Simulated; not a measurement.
# Al: a line through a two-coordinate scan, part 2 of 2

How does the energy of Al (P6_3/mmc, No. 194; 4 atoms in the cell) vary with lattice constant a (and b), at lattice constant c = 8.443 Å?

DFT PBE+D3(BJ), scalar-relativistic, plane waves, PAW. The steps go on from the part before.

### Step 8. Point (2.849 Å, 8.443 Å)

input.yaml reads:

```yaml
crystal:
  lattice:
    - [2.8486, 0.0, 0.0]
    - [-1.4243, 2.4669599652, 0.0]
    - [0.0, 0.0, 8.4433]
  atoms:
    - { symbol: Al, position: [0.0, 0.0, 0.0] }
    - { symbol: Al, position: [0.3333333333, 0.6666666667, 0.25] }
    - { symbol: Al, position: [0.0, 0.0, 0.5] }
    - { symbol: Al, position: [0.6666666667, 0.3333333333, 0.75] }
basis:
  ecutwfc: 420
kpoints:
  mp_grid: { grid: [18, 18, 4] }
hamiltonian:
  xc: pbe
  dispersion: d3bj
scf:
  occupations: { method: gaussian, width: 0.15 }
output:
  forces: true
  stress: true
  eigenvalues: true
```

On the command line:

```bash
$ dft run input.yaml --threads 2 --pin off --max-ram 4096MiB --backend cpu --events-out ev --progress --plain --runs-dir out
```

What it wrote, shortened:

```text
Warning: RAYON_NUM_THREADS=2 ignored (pool sized by the plan → 2); use --threads N
[...]
Pseudopotentials: kind: paw
Pseudopotential: Al, paw, valence charge 3, recommended cutoff 420 eV (normal), Al.paw
Functional definition: PBE
[...]
Crystal: 4 atoms, lattice volume = 59.334 Å³
Basis set: ecut = 420 eV, 1145 PW (Γ), exchange–correlation on 40×40×120 points (8 copies of the dense FFT grid, shifted against one another)
Bands: 10, of which v1, the nominal top of the filled ones, is band 6 counted from 1 (5 counted from 0)
Symmetry: 24 space group operations
Space group: P63/mmc (ITA 194), of the structure as read, at distance tolerance 3.9e-5 Å
k-points: 111 of 1296
[...]
SCF iter   1: F=—  HF=-2151.125188 eV  |F-HF|=—  |Δ(HF+E_count)|=         —  Δρ=1.68e-3  dr2=1.86e-3  ethr=1.77e-3  ⟨swp⟩=6.6  Hψ=20689  notcnv=0  defer=4
[...]
SCF iter   6: F=-2151.124729 eV  HF=-2151.124729 eV  |F-HF|=1.40e-10  |Δ(HF+E_count)|=   1.56e-8  Δρ=5.20e-7  dr2=2.52e-10  ethr=4.32e-11  ⟨swp⟩=4.5  Hψ=7450  notcnv=0
[...]
SCF converged after 6 iterations
Free energy (F): -2151.124729 eV
[...]
E sigma→0 (E₀):  -2151.116841 eV
Entropy (-TS):   -0.015777 eV (-3.944 meV/atom)
Fermi energy:    9.041874 eV
[...]
--- Forces (eV/Å), atoms counted from 1 ---
  atom   1  Al     0.00000000    -0.00000000     0.00000000
  atom   2  Al    -0.00000000    -0.00000000     0.00000000
  atom   3  Al     0.00000000    -0.00000000    -0.00000000
  atom   4  Al    -0.00000000     0.00000000     0.00000000
[...]
--- Stress (GPa, compression-positive) ---
        3.682588       0.000000       0.000000
       -0.000000       3.682588       0.000000
        0.000000       0.000000      16.161628
  P = ⅓ Tr σ = 7.8423 GPa (78.423 kbar)
--- Band table (eV; the first three rows and the last of 111) ---
  k-point 0: bands = ["-2.7903", "-0.7356", "-0.7349", "4.7349", "5.8388", "14.7266", "14.7774", "19.0038", "19.0038", "19.2176", "19.2176", "20.2823", "20.2823", "20.5138"]
[...]
```

Wall time 1.8 s (2 threads of Intel Xeon 6975P-C (Granite Rapids), shared host); peak memory 0.41 GiB.

Energy on the map's scale: 54 meV/atom.

### Step 9. The run at (2.865 Å, 8.443 Å)

Edit input.yaml of step 8 so:

```diff
@@ -2,4 +2,4 @@
   lattice:
-    - [2.8486, 0.0, 0.0]
-    - [-1.4243, 2.4669599652, 0.0]
+    - [2.8654, 0.0, 0.0]
+    - [-1.4327, 2.481509192, 0.0]
     - [0.0, 0.0, 8.4433]
@@ -23 +23,5 @@
   eigenvalues: true
+  write_density: true
+  write_potential: true
+  elf: true
+  volumetric_format: npy
```

On the command line:

```bash
$ dft run input.yaml --threads 2 --pin off --max-ram 4096MiB --backend cpu --events-out ev --progress --plain --runs-dir out
```

What it wrote, shortened:

```text
[...]
SCF converged after 6 iterations
Free energy (F): -2151.138062 eV
[...]
E sigma→0 (E₀):  -2151.130234 eV
Entropy (-TS):   -0.015657 eV (-3.914 meV/atom)
Fermi energy:    8.907173 eV
[...]
--- Forces (eV/Å), atoms counted from 1 ---
  atom   1  Al     0.00000000     0.00000000     0.00000000
  atom   2  Al    -0.00000000     0.00000000     0.00000000
  atom   3  Al     0.00000000     0.00000000     0.00000000
  atom   4  Al     0.00000000     0.00000000    -0.00000000
[...]
--- Stress (GPa, compression-positive) ---
        2.419885       0.000000       0.000000
        0.000000       2.419885      -0.000000
        0.000000      -0.000000      15.150711
  P = ⅓ Tr σ = 6.6635 GPa (66.635 kbar)
--- Band table (eV; the first three rows and the last of 111) ---
  k-point 0: bands = ["-2.8379", "-0.7827", "-0.7824", "4.6872", "5.7973", "14.6826", "14.7364", "18.6916", "18.6916", "18.9289", "18.9289", "20.0199", "20.0199", "20.2647"]
[...]
```

It took 1.8 s on 2 threads of Intel Xeon 6975P-C (Granite Rapids), shared host; peak memory 0.43 GiB.

Density in a lattice plane of the grid's cell (edges 2.87 and 8.44 Å, at 0.000 of the third edge), which holds Al.

Ten even steps from ' ' (0.06 e/Å³) to '@' (0.24 e/Å³):
```
..--%%%%##%%%%--
@@@@@@%%##%%@@@@
@@@@@@%%%%%%@@@@
%%%%@@%%%%%%@@%%
%%%%@@%%##%%@@%%
%%%%@@%%%%%%@@%%
@@@@@@%%%%%%@@@@
@@@@@@%%##%%@@@@
..--%%%%##%%%%--
    **%%%%%%**  
..--%%%%##%%%%--
@@@@@@%%##%%@@@@
@@@@@@%%%%%%@@@@
%%%%@@%%%%%%@@%%
%%%%@@%%##%%@@%%
%%%%@@%%%%%%@@%%
@@@@@@%%%%%%@@@@
@@@@@@%%##%%@@@@
..--%%%%##%%%%--
    **%%%%%%**  
```
Columns run along the first of these edges and rows up along the second, over one cell in 8 and 20 even steps from the bottom left corner. Atoms in the plane (fractional): Al at (0.00, 0.00), Al at (0.00, 0.50).

ELF in the same plane.

Ten even steps from ' ' (0.03) to '@' (0.62):
```
    **@@%%@@**  
##@@@@@@%%@@@@@@
@@@@@@@@%%@@@@@@
%%@@@@%%##%%@@@@
%%%%@@##**##@@%%
%%@@@@%%##%%@@@@
@@@@@@@@%%@@@@@@
%%@@@@@@%%@@@@@@
  ..**@@%%@@**..
--  ==%%%%%%==  
  ..**@@%%@@**..
%%@@@@@@%%@@@@@@
@@@@@@@@%%@@@@@@
%%@@@@%%##%%@@@@
%%%%@@##**##@@%%
%%@@@@%%##%%@@@@
@@@@@@@@%%@@@@@@
##@@@@@@%%@@@@@@
    **@@%%@@**  
--  ==%%%%%%==  
```
Columns run along the first of these edges and rows up along the second, over one cell in 8 and 20 even steps from the bottom left corner. Atoms in the plane (fractional): Al at (0.00, 0.00), Al at (0.00, 0.50).

Both are smooth fields of the valence electrons: close to the nuclei they are not physical.

Outside the cores ELF peaks at 0.70 beside Al, off the lines to its neighbours, 1.1 Å from Al.

Energy on the map's scale: 51 meV/atom.

### Step 10. Grid point (2.882 Å, 8.443 Å)

Edit input.yaml of step 9 so:

```diff
@@ -2,4 +2,4 @@
   lattice:
-    - [2.8654, 0.0, 0.0]
-    - [-1.4327, 2.481509192, 0.0]
+    - [2.8823, 0.0, 0.0]
+    - [-1.44115, 2.4961450213, 0.0]
     - [0.0, 0.0, 8.4433]
@@ -23,5 +23 @@
   eigenvalues: true
-  write_density: true
-  write_potential: true
-  elf: true
-  volumetric_format: npy
```

On the command line:

```bash
$ dft run input.yaml --threads 2 --pin off --max-ram 4096MiB --backend cpu --events-out ev --progress --plain --runs-dir out
```

What it wrote, shortened:

```text
[...]
SCF converged after 6 iterations
Free energy (F): -2151.146106 eV
[...]
E sigma→0 (E₀):  -2151.138321 eV
Entropy (-TS):   -0.015570 eV (-3.893 meV/atom)
Fermi energy:    8.774507 eV
[...]
--- Forces (eV/Å), atoms counted from 1 ---
  atom   1  Al     0.00000000     0.00000000    -0.00000000
  atom   2  Al    -0.00000000    -0.00000000     0.00000000
  atom   3  Al    -0.00000000     0.00000000     0.00000000
  atom   4  Al    -0.00000000     0.00000000    -0.00000000
[...]
--- Stress (GPa, compression-positive) ---
        1.220135       0.000000      -0.000000
        0.000000       1.220135       0.000000
       -0.000000       0.000000      14.188146
  P = ⅓ Tr σ = 5.5428 GPa (55.428 kbar)
--- Band table (eV; the first three rows and the last of 111) ---
  k-point 0: bands = ["-2.8848", "-0.8293", "-0.8292", "4.6400", "5.7564", "14.6387", "14.6959", "18.3820", "18.3820", "18.6417", "18.6417", "19.7612", "19.7612", "20.0181"]
[...]
```

Run time: 1.5 s. Hardware: 2 threads of Intel Xeon 6975P-C (Granite Rapids), shared host; peak memory 0.42 GiB.

That is 49 meV/atom from the zero.

### Step 11. Point (2.899 Å, 8.443 Å)

Edit input.yaml of step 10 so:

```diff
@@ -2,4 +2,4 @@
   lattice:
-    - [2.8823, 0.0, 0.0]
-    - [-1.44115, 2.4961450213, 0.0]
+    - [2.8992, 0.0, 0.0]
+    - [-1.4496, 2.5107808507, 0.0]
     - [0.0, 0.0, 8.4433]
@@ -23 +23,5 @@
   eigenvalues: true
+  write_density: true
+  write_potential: true
+  elf: true
+  volumetric_format: npy
```

On the command line:

```bash
$ dft run input.yaml --threads 2 --pin off --max-ram 4096MiB --backend cpu --events-out ev --progress --plain --runs-dir out
```

What it wrote, shortened:

```text
Warning: RAYON_NUM_THREADS=2 ignored (pool sized by the plan → 2); use --threads N
[...]
Pseudopotentials: kind: paw
Pseudopotential: Al, paw, valence charge 3, recommended cutoff 420 eV (normal), Al.paw
Functional definition: PBE
[...]
Crystal: 4 atoms, lattice volume = 61.461 Å³
Basis set: ecut = 420 eV, 1181 PW (Γ), exchange–correlation on 40×40×120 points (8 copies of the dense FFT grid, shifted against one another)
Bands: 10, of which v1, the nominal top of the filled ones, is band 6 counted from 1 (5 counted from 0)
Symmetry: 24 space group operations
Space group: P63/mmc (ITA 194), of the structure as read, at distance tolerance 3.9e-5 Å
k-points: 111 of 1296
[...]
SCF iter   1: F=—  HF=-2151.149342 eV  |F-HF|=—  |Δ(HF+E_count)|=         —  Δρ=1.44e-3  dr2=1.41e-3  ethr=1.77e-3  ⟨swp⟩=6.7  Hψ=20388  notcnv=0  defer=1
[...]
SCF iter   6: F=-2151.149039 eV  HF=-2151.149039 eV  |F-HF|=6.03e-10  |Δ(HF+E_count)|=   1.41e-8  Δρ=8.85e-7  dr2=9.63e-10  ethr=1.04e-10  ⟨swp⟩=7.6  Hψ=9231  notcnv=0
[...]
SCF converged after 6 iterations
Free energy (F): -2151.149039 eV
[...]
E sigma→0 (E₀):  -2151.141035 eV
Entropy (-TS):   -0.016007 eV (-4.002 meV/atom)
Fermi energy:    8.645446 eV
[...]
--- Forces (eV/Å), atoms counted from 1 ---
  atom   1  Al     0.00000000     0.00000000    -0.00000000
  atom   2  Al     0.00000000     0.00000000     0.00000000
  atom   3  Al    -0.00000000    -0.00000000     0.00000000
  atom   4  Al    -0.00000000    -0.00000000    -0.00000000
[...]
--- Stress (GPa, compression-positive) ---
        0.112586       0.000000      -0.000000
        0.000000       0.112586       0.000000
       -0.000000       0.000000      13.231062
  P = ⅓ Tr σ = 4.4854 GPa (44.854 kbar)
--- Band table (eV; the first three rows and the last of 111) ---
  k-point 0: bands = ["-2.9309", "-0.8751", "-0.8751", "4.5937", "5.7162", "14.5954", "14.6561", "18.0766", "18.0766", "18.3580", "18.3580", "19.5080", "19.5080", "19.7758"]
[...]
```

Run time: 1.9 s. Hardware: 2 threads of Intel Xeon 6975P-C (Granite Rapids), shared host; peak memory 0.44 GiB.

That is 48 meV/atom from the zero.

### Step 12. What came out

This closing draws on all 2 parts.

| lattice constant a (and b) (Å) | step | energy (meV/atom) | slope (meV/atom per Å) | pressure (GPa) |
| --- | --- | --- | --- | --- |
| 2.730 | 3 | 124 | −985 | 18.5 |
| 2.747 | – | 108 | −866 | 16.7 |
| 2.764 | 4 | 95 | −747 | 15.0 |
| 2.781 | 5 | 83 | −631 | 13.4 |
| 2.798 | 6 | 73 | −521 | 11.9 |
| 2.815 | 7 | 65 | −420 | 10.4 |
| 2.832 | – | 59 | −326 | 9.1 |
| 2.849 | 8 | 54 | −239 | 7.8 |
| 2.865 | 9 | 51 | −158 | 6.7 |
| 2.882 | 10 | 49 | −80 | 5.5 |
| 2.899 | 11 | 48 | −7 | 4.5 |

Energies count from the relaxed crystal. Rows without a step come from runs not printed here or follow by symmetry. Slopes come from the forces (and the stress, where the cell changes), not from differences of energies.

**Reading.** Along this line the energy keeps falling to 2.899 Å, the edge of the range. The highest point computed, at 2.730 Å, lies 76 meV/atom above the lowest. This is one cut through a surface in two coordinates; the map's lowest point lies off it.
